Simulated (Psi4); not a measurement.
# I2 (iodine) at B2PLYP/def2-TZVPPD (density fitting, core potential, density fitting for correlation, sweep point 5)

Aim: the energy change on altering one bond length of I2 (iodine) at B2PLYP/def2-TZVPPD (density fitting, core potential, density fitting for correlation, sweep point 5), from 2 runs. 

The results are computed with Psi4 1.11.

**Experimental background.**

Time-resolved x-ray scattering from vapour at about 373 K and 50 Torr, pumped at 520 nm, gives an I–I separation of $2.3 \pm 0.4$ Å at the start of dissociation, against a known value quoted as 2.666 Å [1]. For the excited B state the same experiment gives an equilibrium separation of $3.7 \pm 0.1$ Å, in line with the range of about 3.6–3.8 Å expected for the vibrational levels involved [1]. This is not the potential minimum, which lies near 3.0 Å. The B-state beat appears at an angular frequency of $11.6 \pm 1.1$ rad/ps [1], or roughly 60 cm$^{-1}$, about half the harmonic wavenumber of that state.

Emission bands from a discharge have a mean spacing of 210 cm$^{-1}$, matching an earlier ground-state vibrational interval [2]. This is an anharmonic spacing, not the harmonic wavenumber; anharmonicity puts even the fundamental about 1 cm$^{-1}$ below the harmonic value.

Two B–X lines, measured against a frequency comb and corrected for pressure and power shifts, have $a_1$ hyperfine components at $576\,280\,542\,700.5$ kHz for P(34) 39-0 and $576\,292\,529\,065.3$ kHz for R(36) 39-0, each known to about 5 kHz [4]. Because they end on $v'=39$, they lie roughly 0.4 eV above the energy between the two potential minima.

Hyperfine fits give the iodine quadrupole coupling as a difference, $\Delta eQq$, B state minus X state:

- R(37) 16-1: $1935.034 \pm 0.002$ MHz [3]
- P(33) 16-1: $1935.059 \pm 0.003$ MHz [3]
- R(101) 17-1: $1933.277 \pm 0.002$ MHz [3]
- P(131) 18-1: $1931.596 \pm 0.003$ MHz [3]
- P(34) 39-0: $1898.753 \pm 0.003$ MHz [4]
- R(36) 39-0: $1898.719 \pm 0.004$ MHz [4]

These belong to different rovibrational levels, so their spread is not experimental scatter. The corresponding difference in the scalar spin–spin constant is $-9.1 \pm 0.2$ kHz for P(34) 39-0 [4].

Sources

[1] "Characterizing dissociative motion in time-resolved x-ray scattering from gas-phase diatomic molecules" (2019, arXiv:1902.01972)
[2] "Description and Analysis of the First Spectrum of Iodine" (1959, doi:10.6028/Jres.063A.001)
[3] "Absolute frequency measurements and hyperfine structures of the molecular iodine transitions at 578 nm" (2016, arXiv:1603.07416)
[4] "Measurement of transition frequencies and hyperfine constants of molecular iodine at 520.2 nm" (2024, arXiv:2409.16522)

This is context; the session makes no direct comparison.

## Step 1: The molecule

The species is I2 (2 atoms), meant as a singlet with charge 0. As SMILES, `II`. The shape is that of a PBE0-D4/def2-TZVP optimisation.

Bond lengths: I1–I2 2.656 Å.

## Step 2: The energy at B2PLYP/def2-TZVPPD (density fitting, core potential, density fitting for correlation, sweep point 5)

The input, calc.inp:

```
memory 1600 mb

molecule system {
  0 1
  I      0.000000     0.000000     0.004660
  I      0.000000     0.000000     2.660350
  units angstrom
  symmetry c1
}

set {
  reference            rks
  puream               true
  scf_type             df
  dft_radial_points    99
  dft_spherical_points 590
  num_frozen_docc      8
}

e_tot, wfn = energy('b2plyp/def2-TZVPPD', return_wfn=True)
```

Run with:

```sh
$ psi4 calc.inp calc.out -n 1
```

calc.out:

```text
[...]
    !!!  WARNING: ECP capability is in beta. Please check occupations closely.  !!!
[...]
  Running in c1 symmetry.
[...]
  Nuclear repulsion =  124.538540518189222
[...]
  Multiplicity = 1
[...]
  Nalpha       = 25
  Nbeta        = 25
[...]
    Number of basis functions: 118
[...]
   @DF-RKS iter   1:  -594.23544944302546   -3.84729e+00   9.66239e-03 DIIS/ADIIS
[...]
   @DF-RKS iter   7:  -594.79312235667726   -4.43093e-08   2.22978e-07 DIIS
[...]
    Orbital Energies [Eh]
    ---------------------
    Doubly Occupied:
       1A     -7.244832     2A     -7.244811     3A     -5.201105
       4A     -5.200885     5A     -5.186379     6A     -5.186379
       7A     -5.186357     8A     -5.186357     9A     -2.105372
      10A     -2.100076    11A     -2.098372    12A     -2.098372
      13A     -2.096757    14A     -2.096757    15A     -2.083988
      16A     -2.083988    17A     -2.083863    18A     -2.083863
      19A     -0.844935    20A     -0.742090    21A     -0.418536
      22A     -0.373462    23A     -0.373462    24A     -0.302394
      25A     -0.302394
[...]
  @DF-RKS Final Energy:  -594.79312235667726
   => Energetics <=
    Nuclear Repulsion Energy =            124.5385405181892224
    One-Electron Energy =               -1283.7671672451815539
    Two-Electron Energy =                 585.8037010732216459
    DFT Exchange-Correlation Energy =     -21.3681967029065234
    Empirical Dispersion Energy =           0.0000000000000000
    VV10 Nonlocal Energy =                  0.0000000000000000
    Total Energy =                       -594.7931223566772587
[...]
 Multipole Moments:
 ------------------------------------------------------------------------------------
     Multipole            Electronic (a.u.)      Nuclear  (a.u.)        Total (a.u.)
 ------------------------------------------------------------------------------------
 L = 1.  Multiply by 2.5417464519 to convert [e a0] to [Debye]
 Dipole X            :         -0.0000000            0.0000000           -0.0000000
 Dipole Y            :         -0.0000000            0.0000000           -0.0000000
 Dipole Z            :         -0.0000000            0.0000000           -0.0000000
 Magnitude           :                                                    0.0000000
[...]
```

It took 6.3 s on 1 thread of Intel Xeon Platinum 8375C at 2.90GHz (Ice Lake), shared host; peak memory 0.55 GiB.

## Step 3: The distorted shape

The input, calc.in:

```
memory 1600 mb

molecule {
  0 1
  I      0.000000     0.000000    -1.323150
  I      0.000000     0.000000     2.660350
  symmetry c1
}

set {
  puream               true
  scf_type             df
  dft_radial_points    99
  dft_spherical_points 590
  num_frozen_docc      8
}

energy("b2plyp/def2-TZVPPD")
```

Run with:

```sh
$ psi4 -i calc.in -o calc.out -n 1
```

calc.out:

```text
[...]
    !!!  WARNING: ECP capability is in beta. Please check occupations closely.  !!!
[...]
  Running in c1 symmetry.
[...]
  Nuclear repulsion =   83.026423162733778
[...]
  Multiplicity = 1
[...]
  Nalpha       = 25
  Nbeta        = 25
[...]
    Number of basis functions: 118
[...]
   @DF-RKS iter   1:  -594.19979650817595   -4.39461e+00   9.18404e-03 ADIIS/DIIS
[...]
   @DF-RKS iter  10:  -594.70263275326067   -8.25041e-08   2.80902e-07 DIIS
[...]
    Orbital Energies [Eh]
    ---------------------
    Doubly Occupied:
       1A     -7.253830     2A     -7.253829     3A     -5.211271
       4A     -5.211270     5A     -5.194423     6A     -5.194423
       7A     -5.194423     8A     -5.194422     9A     -2.111870
      10A     -2.111697    11A     -2.106642    12A     -2.106642
      13A     -2.106585    14A     -2.106585    15A     -2.091128
      16A     -2.091128    17A     -2.091127    18A     -2.091127
      19A     -0.787558    20A     -0.777658    21A     -0.341815
      22A     -0.341813    23A     -0.334668    24A     -0.333220
      25A     -0.333219
[...]
  @DF-RKS Final Energy:  -594.70263275326067
   => Energetics <=
    Nuclear Repulsion Energy =             83.0264231627337779
    One-Electron Energy =               -1200.5051840944834112
    Two-Electron Energy =                 544.0879159639375757
    DFT Exchange-Correlation Energy =     -21.3117877854486650
    Empirical Dispersion Energy =           0.0000000000000000
    VV10 Nonlocal Energy =                  0.0000000000000000
    Total Energy =                       -594.7026327532606729
[...]
 Multipole Moments:
 ------------------------------------------------------------------------------------
     Multipole            Electronic (a.u.)      Nuclear  (a.u.)        Total (a.u.)
 ------------------------------------------------------------------------------------
 L = 1.  Multiply by 2.5417464519 to convert [e a0] to [Debye]
 Dipole X            :          0.0000000            0.0000000            0.0000000
 Dipole Y            :         -0.0000000            0.0000000           -0.0000000
 Dipole Z            :         -0.0000122            0.0000000           -0.0000122
 Magnitude           :                                                    0.0000122
[...]
```

Run time: 6.3 s. Hardware: 1 thread of Intel Xeon Platinum 8375C at 2.90GHz (Ice Lake), shared host; peak memory 0.53 GiB.

## Step 4: Results

At B2PLYP/def2-TZVPPD (density fitting, core potential, density fitting for correlation, sweep point 5), 8 core orbitals frozen:

| quantity | value |
| --- | --- |
| first shape: total energy | -595.10037 Eh |
| first shape: HOMO energy (SCF part's orbitals) | -8.23 eV |
| first shape: LUMO energy (SCF part's orbitals) | -2.45 eV |
| first shape: HOMO–LUMO gap (SCF part's orbitals) | 5.77 eV |
| distorted shape: total energy | -595.02143 Eh |
| distorted shape: HOMO energy (SCF part's orbitals) | -9.07 eV |
| distorted shape: LUMO energy (SCF part's orbitals) | -5.74 eV |
| distorted shape: HOMO–LUMO gap (SCF part's orbitals) | 3.32 eV |
| energy change with the I1–I2 bond stretched from 2.656 to 3.984 Å | 2.148 eV |

In words: With the I1–I2 bond stretched from 2.656 to 3.984 Å the energy rises by 2.15 eV (50 kcal/mol). The first shape isn't relaxed at this level, so the change isn't measured from a minimum. A restricted reference can't describe the breaking bond well at this length.
